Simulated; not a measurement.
# TiSn: what a guessed cell relaxes into, part 2 of 3

The task: take a trial cell of TiSn to zero force and stress, then test the end with a random kick.

DFT PBE, scalar-relativistic, plane waves, PAW. Earlier steps stand in the parts before.

## 4. Relaxation on the finer mesh

input.yaml reads:

```yaml
crystal:
  lattice:
    - [0.0, 2.76748891, 2.76748891]
    - [2.76748891, 0.0, 2.76748891]
    - [2.76748891, 2.76748891, 0.0]
  atoms:
    - { symbol: Ti, position: [0.0, 0.0, 0.0] }
    - { symbol: Sn, position: [0.5, 0.5, 0.5] }
basis:
  ecutwfc: 420
kpoints:
  mp_grid: { grid: [18, 18, 18] }
hamiltonian:
  xc: pbe
scf:
  occupations: { method: gaussian, width: 0.1 }
output:
  forces: true
  stress: true
  eigenvalues: true
  write_density: true
  write_potential: true
  elf: true
  volumetric_format: npy
relax:
  adjacent_minimum: "off"
  f_tol: 0.01
  max_steps: 80
  cell: { stress_tol: 0.05 }
```

The run is started by

```
dft run input.yaml --threads 1 --pin off --max-ram 2048MiB --backend cpu --events-out ev --progress --plain --runs-dir out
```

The program printed:

```text
Warning: RAYON_NUM_THREADS=1 ignored (pool sized by the plan → 1); use --threads N
Engine: dft, aarch64-unknown-linux-gnu
Pseudopotentials: kind: paw
Pseudopotential: Ti, paw, valence charge 12, recommended cutoff 420 eV (normal), Ti.paw
Pseudopotential: Sn, paw, valence charge 14, recommended cutoff 420 eV (normal), Sn.paw
Functional definition: PBE
  parameter kappa = 0.804
  parameter beta = 0.06672455060314922
  exchange = pbe_x(kappa = kappa, mu = beta*pi^2/3)
  correlation = pbe_c(beta = beta)
Crystal: 2 atoms, lattice volume = 42.392 Å³
Basis set: ecut = 420 eV, 869 PW (Γ), exchange–correlation on 54×54×54 points (8 copies of the dense FFT grid, shifted against one another)
Bands: 17, of which v1, the nominal top of the filled ones, is band 13 counted from 1 (12 counted from 0)
Symmetry: 48 space group operations
Space group: Fm-3m (ITA 225), of the structure as read, at distance tolerance 3.5e-5 Å
k-points: 195 of 5832
Non-local potential: Ti, projectors of the file, l = 0: 3, l = 1: 2, l = 2: 3, l = 3: 1
Non-local potential: Sn, projectors of the file, l = 0: 2, l = 1: 2, l = 2: 2, l = 3: 2
PAW form: soft (Blöchl's): semilocal exchange-correlation on the pseudo side does not see the compensation charge
PAW one-centre angular grid: Ti, 590 points (default); XC on 64 Gauss nodes
PAW one-centre angular grid: Sn, 590 points (default); XC on 64 Gauss nodes
Initial density: superposition of atomic densities (neutral atoms: chi_scale 0, normalization atom), corrected by the library's trained network
Initial wavefunctions: pseudopotential atomic-orbital guess
Functional: x = pbe(κ = 0.804, μ = 0.2195149727645171), c = pbe(β = 0.06672455060314922)
SCF iter   1: F=—  HF=-8523.996375 eV  |F-HF|=—  |Δ(HF+E_count)|=         —  Δρ=6.64e-3  dr2=2.61e-2  ethr=1.77e-3  ⟨swp⟩=5.2  Hψ=16494  notcnv=0
preconditioner: auto → Kerker (q_TF=auto, 2.515 Å⁻¹)  [metal: Δε(μ)=0.005 eV  Ē_g=14.768 eV  σ=0.100 eV  W_gap=0.03  n_scr=14 (ndim 8)  ℏωp=24.2 eV  f_vac=0.000  D(μ)=0.77/eV (n_scr^D=0)]
SCF iter   2: F=—  HF=-8523.993479 eV  |F-HF|=—  |Δ(HF+E_count)|=   2.90e-3  Δρ=3.48e-3  dr2=7.13e-3  ethr=1.00e-4  ⟨swp⟩=1.3  Hψ=4942  notcnv=0
SCF iter   3: F=—  HF=-8523.992535 eV  |F-HF|=—  |Δ(HF+E_count)|=   9.43e-4  Δρ=5.38e-4  dr2=1.75e-4  ethr=2.74e-5  ⟨swp⟩=2.0  Hψ=3766  notcnv=0
SCF iter   4: F=—  HF=-8523.992516 eV  |F-HF|=—  |Δ(HF+E_count)|=   1.90e-5  Δρ=1.08e-4  dr2=4.80e-6  ethr=6.74e-7  ⟨swp⟩=2.1  Hψ=4190  notcnv=0
SCF iter   5: F=—  HF=-8523.992517 eV  |F-HF|=—  |Δ(HF+E_count)|=   8.57e-7  Δρ=2.86e-5  dr2=5.65e-7  ethr=1.85e-8  ⟨swp⟩=2.0  Hψ=5017  notcnv=0
SCF iter   6: F=-8523.992517 eV  HF=-8523.992517 eV  |F-HF|=1.33e-8  |Δ(HF+E_count)|=   1.54e-7  Δρ=1.14e-5  dr2=4.10e-8  ethr=3.85e-10  ⟨swp⟩=9.7  Hψ=22222  notcnv=0
SCF 1 converged in 6 iterations: F = -8523.992517 eV  dr2 = 4.10e-8
relax step   1: F+E_penalty+E_count = -8523.99251702 eV  Δ(F+E_penalty+E_count) = +0.000e0 eV  max|allowed force component| = 2.148e-28 eV/Å  Δτ_max = 0.0000 Å  P = +3.219 GPa  Ω = 42.392 Å³  (6 SCF iters, dr2 threshold 1.00e-7 eV, accepted)
Crystal: 2 atoms, lattice volume = 45.523 Å³
Basis set: ecut = 420 eV, 893 PW (Γ), exchange–correlation on 54×54×54 points (8 copies of the dense FFT grid, shifted against one another)
Initial density: handed on by an earlier stage of this run
Initial wavefunctions: those handed on with the density
iter 1 solved again at ethr=6.55e-5 eV; its pass at ethr=3.10e-3 eV (dr2=1.70e-2 eV) is discarded
SCF iter   1: F=—  HF=-8523.995957 eV  |F-HF|=—  |Δ(HF+E_count)|=         —  Δρ=4.44e-3  dr2=1.71e-2  ethr=6.55e-5  ⟨swp⟩=1.0  Hψ=22892  notcnv=0
preconditioner: auto → Kerker (q_TF=auto, 2.485 Å⁻¹)  [metal: Δε(μ)=0.025 eV  Ē_g=14.537 eV  σ=0.100 eV  W_gap=0.14  n_scr=14 (ndim 8)  ℏωp=23.3 eV  f_vac=0.000  D(μ)=0.80/eV (n_scr^D=0)]
SCF iter   2: F=—  HF=-8523.993930 eV  |F-HF|=—  |Δ(HF+E_count)|=   2.03e-3  Δρ=2.36e-3  dr2=5.09e-3  ethr=6.55e-5  ⟨swp⟩=1.4  Hψ=3398  notcnv=0
SCF iter   3: F=—  HF=-8523.992934 eV  |F-HF|=—  |Δ(HF+E_count)|=   9.96e-4  Δρ=3.93e-4  dr2=1.20e-4  ethr=1.96e-5  ⟨swp⟩=2.0  Hψ=3823  notcnv=0
SCF iter   4: F=—  HF=-8523.992927 eV  |F-HF|=—  |Δ(HF+E_count)|=   6.94e-6  Δρ=9.22e-5  dr2=2.96e-6  ethr=4.62e-7  ⟨swp⟩=2.2  Hψ=5014  notcnv=0
SCF iter   5: F=—  HF=-8523.992927 eV  |F-HF|=—  |Δ(HF+E_count)|=   1.26e-7  Δρ=2.07e-5  dr2=2.09e-7  ethr=1.14e-8  ⟨swp⟩=2.0  Hψ=5018  notcnv=0
SCF iter   6: F=-8523.992927 eV  HF=-8523.992927 eV  |F-HF|=4.23e-9  |Δ(HF+E_count)|=   6.29e-8  Δρ=8.45e-6  dr2=3.50e-8  ethr=7.69e-10  ⟨swp⟩=9.0  Hψ=22797  notcnv=0
SCF 2 converged in 6 iterations: F = -8523.992927 eV  dr2 = 3.50e-8
relax step   2: F+E_penalty+E_count = -8523.99292702 eV  Δ(F+E_penalty+E_count) = -4.100e-4 eV  max|allowed force component| = 2.335e-29 eV/Å  Δτ_max = 0.0000 Å  P = -2.747 GPa  Ω = 45.523 Å³  energy of the carried Pulay correction = -5.698e-4 eV  (6 SCF iters, dr2 threshold 2.00e-7 eV, accepted)
Crystal: 2 atoms, lattice volume = 44.026 Å³
iter 1 solved again at ethr=1.13e-5 eV; its pass at ethr=3.10e-3 eV (dr2=2.93e-3 eV) is discarded
SCF iter   1: F=—  HF=-8524.007718 eV  |F-HF|=—  |Δ(HF+E_count)|=         —  Δρ=1.88e-3  dr2=2.91e-3  ethr=1.13e-5  ⟨swp⟩=2.0  Hψ=21237  notcnv=0
preconditioner: auto → Kerker (q_TF=auto, 2.499 Å⁻¹)  [metal: Δε(μ)=0.004 eV  Ē_g=14.487 eV  σ=0.100 eV  W_gap=0.02  n_scr=14 (ndim 8)  ℏωp=23.7 eV  f_vac=0.000  D(μ)=0.81/eV (n_scr^D=0)]
SCF iter   2: F=—  HF=-8524.007365 eV  |F-HF|=—  |Δ(HF+E_count)|=   3.53e-4  Δρ=1.02e-3  dr2=8.87e-4  ethr=1.12e-5  ⟨swp⟩=1.4  Hψ=3385  notcnv=0
SCF iter   3: F=—  HF=-8524.007184 eV  |F-HF|=—  |Δ(HF+E_count)|=   1.81e-4  Δρ=1.69e-4  dr2=2.10e-5  ethr=3.41e-6  ⟨swp⟩=2.0  Hψ=3820  notcnv=0
SCF iter   4: F=—  HF=-8524.007187 eV  |F-HF|=—  |Δ(HF+E_count)|=   3.14e-6  Δρ=3.97e-5  dr2=5.16e-7  ethr=8.09e-8  ⟨swp⟩=2.2  Hψ=5078  notcnv=0
iter 5 did not close the SCF: its close was put off for the readings that it lacked (scf_convergence_deferred on its scf_iter line)
SCF iter   5: F=-8524.007187 eV  HF=-8524.007187 eV  |F-HF|=7.44e-10  |Δ(HF+E_count)|=   3.95e-8  Δρ=8.84e-6  dr2=3.61e-8  ethr=1.99e-9  ⟨swp⟩=2.0  Hψ=5032  notcnv=0
SCF iter   6: F=-8524.007187 eV  HF=-8524.007187 eV  |F-HF|=1.07e-9  |Δ(HF+E_count)|=   7.47e-9  Δρ=3.56e-6  dr2=6.09e-9  ethr=1.39e-10  ⟨swp⟩=5.4  Hψ=19385  notcnv=0
SCF 3 converged in 6 iterations: F = -8524.007187 eV  dr2 = 6.09e-9
relax step   3: F+E_penalty+E_count = -8524.00718715 eV  Δ(F+E_penalty+E_count) = -1.426e-2 eV  max|allowed force component| = 2.899e-29 eV/Å  Δτ_max = 0.0000 Å  P = -0.171 GPa  Ω = 44.026 Å³  energy of the carried Pulay correction = -3.024e-4 eV  (6 SCF iters, dr2 threshold 2.00e-7 eV, accepted)
Crystal: 2 atoms, lattice volume = 43.930 Å³
iter 1 solved again at ethr=5.76e-8 eV; its pass at ethr=3.10e-3 eV (dr2=1.50e-5 eV) is discarded
SCF iter   1: F=—  HF=-8524.007250 eV  |F-HF|=—  |Δ(HF+E_count)|=         —  Δρ=1.32e-4  dr2=1.44e-5  ethr=5.76e-8  ⟨swp⟩=2.0  Hψ=21088  notcnv=0
preconditioner: auto → Kerker (q_TF=auto, 2.500 Å⁻¹)  [metal: Δε(μ)=0.007 eV  Ē_g=14.540 eV  σ=0.100 eV  W_gap=0.04  n_scr=14 (ndim 8)  ℏωp=23.8 eV  f_vac=0.000  D(μ)=0.80/eV (n_scr^D=0)]
SCF iter   2: F=—  HF=-8524.007254 eV  |F-HF|=—  |Δ(HF+E_count)|=   4.12e-6  Δρ=6.98e-5  dr2=4.19e-6  ethr=5.55e-8  ⟨swp⟩=1.5  Hψ=3413  notcnv=0
SCF iter   3: F=—  HF=-8524.007253 eV  |F-HF|=—  |Δ(HF+E_count)|=   8.58e-7  Δρ=1.35e-5  dr2=1.47e-7  ethr=1.61e-8  ⟨swp⟩=2.0  Hψ=3732  notcnv=0
iter 4 did not close the SCF: its close was put off for the readings that it lacked (scf_convergence_deferred on its scf_iter line)
SCF iter   4: F=-8524.007253 eV  HF=-8524.007253 eV  |F-HF|=9.09e-10  |Δ(HF+E_count)|=   2.60e-8  Δρ=3.30e-6  dr2=3.66e-9  ethr=5.66e-10  ⟨swp⟩=2.0  Hψ=4943  notcnv=0
iter 5 did not close the SCF: its close was put off for the readings that it lacked (scf_convergence_deferred on its scf_iter line)
SCF iter   5: F=-8524.007253 eV  HF=-8524.007253 eV  |F-HF|=5.46e-11  |Δ(HF+E_count)|=  2.58e-10  Δρ=6.55e-7  dr2=1.60e-10  ethr=1.41e-11  ⟨swp⟩=2.4  Hψ=5348  notcnv=0
SCF iter   6: F=-8524.007253 eV  HF=-8524.007253 eV  |F-HF|=5.46e-12  |Δ(HF+E_count)|=  7.64e-11  Δρ=2.53e-7  dr2=2.85e-11  ethr=1.00e-12  ⟨swp⟩=4.1  Hψ=16719  notcnv=0
SCF 4 converged in 6 iterations: F = -8524.007253 eV  dr2 = 2.85e-11
relax step   4: F+E_penalty+E_count = -8524.00725293 eV  Δ(F+E_penalty+E_count) = -6.578e-5 eV  max|allowed force component| = 1.806e-29 eV/Å  Δτ_max = 0.0000 Å  P = +0.010 GPa  Ω = 43.930 Å³  energy of the carried Pulay correction = -2.850e-4 eV  (6 SCF iters, dr2 threshold 7.33e-8 eV, accepted)
Initial wavefunctions: pseudopotential atomic-orbital guess (no wavefunctions were taken with the density)
iter 1 solved again at ethr=1.57e-8 eV; its pass at ethr=3.10e-3 eV (dr2=4.08e-6 eV) is discarded
SCF iter   1: F=—  HF=-8524.007459 eV  |F-HF|=—  |Δ(HF+E_count)|=         —  Δρ=1.61e-4  dr2=3.01e-7  ethr=1.57e-8  ⟨swp⟩=3.9  Hψ=24615  notcnv=0
preconditioner: auto → Kerker (q_TF=auto, 2.500 Å⁻¹)  [metal: Δε(μ)=0.007 eV  Ē_g=14.543 eV  σ=0.100 eV  W_gap=0.04  n_scr=14 (ndim 8)  ℏωp=23.8 eV  f_vac=0.000  D(μ)=0.80/eV (n_scr^D=0)]
SCF iter   2: F=—  HF=-8524.007506 eV  |F-HF|=—  |Δ(HF+E_count)|=   4.69e-5  Δρ=8.17e-5  dr2=7.72e-8  ethr=1.16e-9  ⟨swp⟩=2.4  Hψ=5003  notcnv=0
SCF iter   3: F=—  HF=-8524.007521 eV  |F-HF|=—  |Δ(HF+E_count)|=   1.46e-5  Δρ=6.86e-6  dr2=1.24e-9  ethr=2.97e-10  ⟨swp⟩=2.4  Hψ=4545  notcnv=0
SCF iter   4: F=—  HF=-8524.007521 eV  |F-HF|=—  |Δ(HF+E_count)|=   9.35e-8  Δρ=6.95e-7  dr2=7.00e-11  ethr=4.79e-12  ⟨swp⟩=2.0  Hψ=4106  notcnv=0
iter 5 did not close the SCF: its close was put off for the readings that it lacked (scf_convergence_deferred on its scf_iter line)
SCF iter   5: F=-8524.007521 eV  HF=-8524.007521 eV  |F-HF|=7.28e-12  |Δ(HF+E_count)|=  5.91e-10  Δρ=7.82e-8  dr2=1.34e-12  ethr=1.00e-12  ⟨swp⟩=1.0  Hψ=3315  notcnv=0
SCF iter   6: F=-8524.007521 eV  HF=-8524.007521 eV  |F-HF|=5.46e-12  |Δ(HF+E_count)|=  1.82e-12  Δρ=2.04e-8  dr2=1.20e-13  ethr=1.00e-12  ⟨swp⟩=4.1  Hψ=13420  notcnv=0
SCF 5 converged in 6 iterations: F = -8524.007521 eV  dr2 = 1.20e-13
relax step   5: F+E_penalty+E_count = -8524.00752068 eV  Δ(F+E_penalty+E_count) = -2.677e-4 eV  max|allowed force component| = 2.708e-29 eV/Å  Δτ_max = 0.0000 Å  P = +0.008 GPa  Ω = 43.930 Å³  stress off target by 7.55e-3 GPa  SCF on the basis re-selected at this cell (its energy is not comparable with the rows above)  (6 SCF iters)
basis re-selected at this cell: Δ(F+E_penalty+E_count) = -2.677e-4 eV, ΔP = -0.003 GPa vs the last step (what re-selecting the basis moved, of the pressure what is left beyond the Pulay correction that the steps carried, after the strain that the cell walked since its last selection, with what the two solves' SCF thresholds leave and, on support functions, any second-order correction that the steps lacked; it is no measure of the basis error at this ecutwfc). This SCF's stress stands 7.55e-3 GPa from its target on what of the cell is left free (relax.cell.stress_tol is 5.00e-2 GPa) and its largest allowed force component is 2.71e-29 eV/Å (relax.f_tol is 1.00e-2 eV/Å): within both
SCF converged after 6 iterations
Free energy (F): -8524.007521 eV
Harris-Foulkes:  -8524.007521 eV  (|F-HF|=5.46e-12)
Internal energy: -8524.003520 eV  (E = F + TS)
E sigma→0 (E₀):  -8524.005520 eV
Entropy (-TS):   -0.004001 eV (-2.000 meV/atom)
Fermi energy:    11.860017 eV
--- Per-component energies (eV) ---
  E_band       = -242.339487
  E_kinetic    = 459.965880
  E_local      = -1710.119965  (includes V_loc(G=0)·N_el)
  E_nonlocal   = -22.471515
  E_hartree    = 888.768408
  E_xc         = -479.812697
  E_vxc        = -217.943648  (∫ρ·V_xc dr)
  E_paw        = -5185.877094  (= ΣΔE_a)
  E_vpaw       = -529.307179  (= ΣTr[D̂ρ^β])
  E_aug_tail   = 0.000113  (compensation charges beyond the density's cutoff)
  E_ewald      = -2474.456650
  E_smearing   = -0.004001  (= −TS)
  E_closure    = -0.000000  (closes the sum)
  Σ components = -8524.007521   (vs F -8524.007521, Δ=0.00e0)
--- Forces (eV/Å), atoms counted from 1 ---
  atom   1  Ti     0.00000000    -0.00000000    -0.00000000
  atom   2  Sn     0.00000000    -0.00000000    -0.00000000
  max |Σ_I F_I| component: 5.52e-29 eV/Å
--- Stress (GPa, compression-positive) ---
        0.007553      -0.000000      -0.000000
       -0.000000       0.007553      -0.000000
       -0.000000      -0.000000       0.007553
  P = ⅓ Tr σ = 0.0076 GPa (0.076 kbar)
--- Band table (eV; the first three rows and the last of 195) ---
  k-point 0: bands = ["-45.4539", "-21.7187", "-21.7187", "-21.7187", "-9.0246", "-9.0246", "-8.9588", "-8.9588", "-8.9588", "2.1749", "11.9580", "11.9580", "11.9580", "12.3004", "12.3004", "15.1873", "15.1873"]
  k-point 1: bands = ["-45.4539", "-21.7197", "-21.7190", "-21.7190", "-9.0237", "-9.0237", "-8.9585", "-8.9580", "-8.9580", "2.2205", "11.8778", "11.9529", "11.9529", "12.2287", "12.2287", "14.9760", "15.3057"]
  k-point 2: bands = ["-45.4537", "-21.7225", "-21.7197", "-21.7197", "-9.0210", "-9.0210", "-8.9575", "-8.9557", "-8.9557", "2.3566", "11.6193", "11.8409", "11.8409", "12.1545", "12.1545", "14.5006", "15.6127"]
  k-point 194: bands = ["-45.4513", "-21.7395", "-21.7367", "-21.7336", "-9.0245", "-8.9940", "-8.9495", "-8.9378", "-8.9109", "5.2096", "9.0860", "9.4191", "9.9815", "13.0516", "13.1472", "13.1497", "13.3612"]
--- Relaxed structure (4 steps of the walk, 4 accepted, 1 SCFs on fresh bases) ---
  F+E_penalty+E_count = -8524.00752068 eV   max|allowed force component| = 2.708e-29 eV/Å   (the final SCF, on the basis selected at the relaxed cell)
  cell:  # Å, volume = 43.9299 Å³
    - [-2.547686016447794e-35, 2.8005507647279995, 2.8005507647279995]
    - [2.8005507647279995, 7.893988343157117e-36, 2.8005507647279995]
    - [2.8005507647279995, 2.8005507647279995, 2.3718572982345866e-34]
  atoms:
    - { symbol: Ti, position: [-1.4846131932740163e-33, 1.2990365441147539e-33, 1.2990365441146697e-33] }
    - { symbol: Sn, position: [0.5, 0.5, 0.5] }
```

Wall time 74 s (1 thread of Arm Neoverse N1, shared host); peak memory 0.43 GiB.

The steps of the relaxation:

```csv
step,E - E(step 1) (eV/cell),largest force component (eV/Å),pressure (GPa),volume (Å³)
1,0.0000,0.0000,3.22,42.39
2,-0.0004,0.0000,-2.75,45.52
3,-0.0147,0.0000,-0.17,44.03
4,-0.0147,0.0000,0.01,43.93
5,-0.0150,0.0000,0.01,43.93
```

Step 1 is the start. Step 5 repeats the geometry before it on a plane-wave basis chosen anew for that cell, so its energy need not be comparable with the rows above.

Lengths and angles in the start's conventional setting:

|  | before | after | change |
| --- | --- | --- | --- |
| a (Å) | 5.535 | 5.601 | +1.2 % |
| b (Å) | 5.535 | 5.601 | +1.2 % |
| c (Å) | 5.535 | 5.601 | +1.2 % |
| volume (Å³/atom) | 21.20 | 21.96 | +3.6 % |
| shortest distance (Å) | 2.767 | 2.801 | +1.2 % |
| space group (0.01 Å) | Fm-3m | Fm-3m | same |

Forces and stress were held to the start's 48 operations: a distortion of lower symmetry was not tested.

Axes a, b and c in the maps are those of this run's conventional cell (a, b, c = 5.601, 5.601, 5.601 Å).

Density in a lattice plane of the grid's cell (edges 5.60 and 5.60 Å, at 0.000 of the third edge), which holds Ti and Sn.

Ten even steps from '0' (0.12 e/Å³) to '9' (16.64 e/Å³):
```
542000000025652000000024
221000000011211000000012
000000000000000000000000
000000000000000000000000
000000000000000000000000
000000000000000000000000
000000000000000000000000
211000000012221000000011
652000000024542000000025
973100000135653100000137
652000000024542000000025
211000000012221000000011
000000000000000000000000
000000000000000000000000
000000000000000000000000
000000000000000000000000
000000000000000000000000
221000000011211000000012
542000000025652000000024
653100000137973100000135
```
Columns run along the first of these edges and rows up along the second, over one cell in 24 and 20 even steps from the bottom left corner. Atoms in the plane (fractional): Ti at (0.00, 0.00), Ti at (0.50, 0.50), Sn at (0.00, 0.50), Sn at (0.50, 0.00).

ELF in the same plane.

Ten even steps from ' ' (0.00) to '@' (0.67):
```
==**@@##==--****++--..      ..--++****--==##@@**
@@@@##--::--****++==--::..::--==++****--::--##@@
##**--....--**##**++==========++**##**--....--**
==----::--==++**##**************##**++==--::----
**********++++++******************++++++********
********##**++==--::----==----::--==++**##******
======++**##**--....--**##**--....--**##**++====
..::--==++****--::--##@@@@@@##--::--****++==--::
    ..--++****--==##@@**==**@@##==--****++--..  
      --==****==++@@%%::  ::%%@@++==****==--    
    ..--++****--==##@@**==**@@##==--****++--..  
..::--==++****--::--##@@@@@@##--::--****++==--::
======++**##**--....--**##**--....--**##**++====
********##**++==--::----==----::--==++**##******
**********++++++******************++++++********
==----::--==++**##**************##**++==--::----
##**--....--**##**++==========++**##**--....--**
@@@@##--::--****++==--::..::--==++****--::--##@@
==**@@##==--****++--..      ..--++****--==##@@**
  ::%%@@++==****==--          --==****==++@@%%::
```
Columns run along the first of these edges and rows up along the second, over one cell in 24 and 20 even steps from the bottom left corner. Atoms in the plane (fractional): Ti at (0.00, 0.00), Ti at (0.50, 0.50), Sn at (0.00, 0.50), Sn at (0.50, 0.00).

Both are smooth fields of the valence electrons: close to the nuclei they are not physical.

Maxima of ELF outside the ion cores: 0.50 beside Sn, off the lines to its neighbours, 1.4 Å from Sn; 0.47 on the Ti–Sn line, 1.4 Å from Ti.

## 5. Reference for the kick test

input.yaml reads:

```yaml
crystal:
  lattice:
    - [0.0, 2.8005507647, 2.8005507647]
    - [5.6011015295, 2.8005507647, -2.8005507647]
    - [-5.6011015295, 2.8005507647, -2.8005507647]
  atoms:
    - { symbol: Ti, position: [0.0, 0.0, 1.0] }
    - { symbol: Ti, position: [0.5, 0.5, 1.0] }
    - { symbol: Ti, position: [0.5, 0.0, 0.5] }
    - { symbol: Ti, position: [0.0, 0.5, 0.5] }
    - { symbol: Sn, position: [0.0, 0.25, 0.75] }
    - { symbol: Sn, position: [0.5, 0.75, 0.75] }
    - { symbol: Sn, position: [0.5, 0.25, 0.25] }
    - { symbol: Sn, position: [0.0, 0.75, 0.25] }
basis:
  ecutwfc: 420
kpoints:
  mp_grid: { grid: [6, 4, 4] }
hamiltonian:
  xc: pbe
scf:
  occupations: { method: gaussian, width: 0.2 }
  lower_state_search: "off"
output:
  forces: true
  stress: true
  eigenvalues: true
```

The run is started by

```
dft run input.yaml --threads 1 --pin off --max-ram 2048MiB --backend cpu --events-out ev --progress --plain --runs-dir out
```

The program printed, cut to the lines that bear on the results:

```text
Warning: RAYON_NUM_THREADS=1 ignored (pool sized by the plan → 1); use --threads N
[...]
Pseudopotentials: kind: paw
Pseudopotential: Ti, paw, valence charge 12, recommended cutoff 420 eV (normal), Ti.paw
Pseudopotential: Sn, paw, valence charge 14, recommended cutoff 420 eV (normal), Sn.paw
Functional definition: PBE
[...]
Crystal: 8 atoms, lattice volume = 175.720 Å³
[...]
  atom   5  Sn     0.00000000     0.00000000     0.00000000
  atom   6  Sn     0.00000000     0.00000000     0.00000000
  atom   7  Sn     0.00000000     0.00000000     0.00000000
  atom   8  Sn     0.00000000     0.00000000     0.00000000
[...]
--- Stress (GPa, compression-positive) ---
       -0.013752       0.000000      -0.000000
        0.000000       0.028235       0.120509
       -0.000000       0.120509       0.028235
  P = ⅓ Tr σ = 0.0142 GPa (0.142 kbar)
--- Band table (eV; the first three rows and the last of 28) ---
[...]
```

Wall time 33 s (1 thread of Arm Neoverse N1, shared host); peak memory 0.54 GiB.

The cell holds 8 atoms, 4 times the relaxed one.

(Part 2 of 3 ends here.)
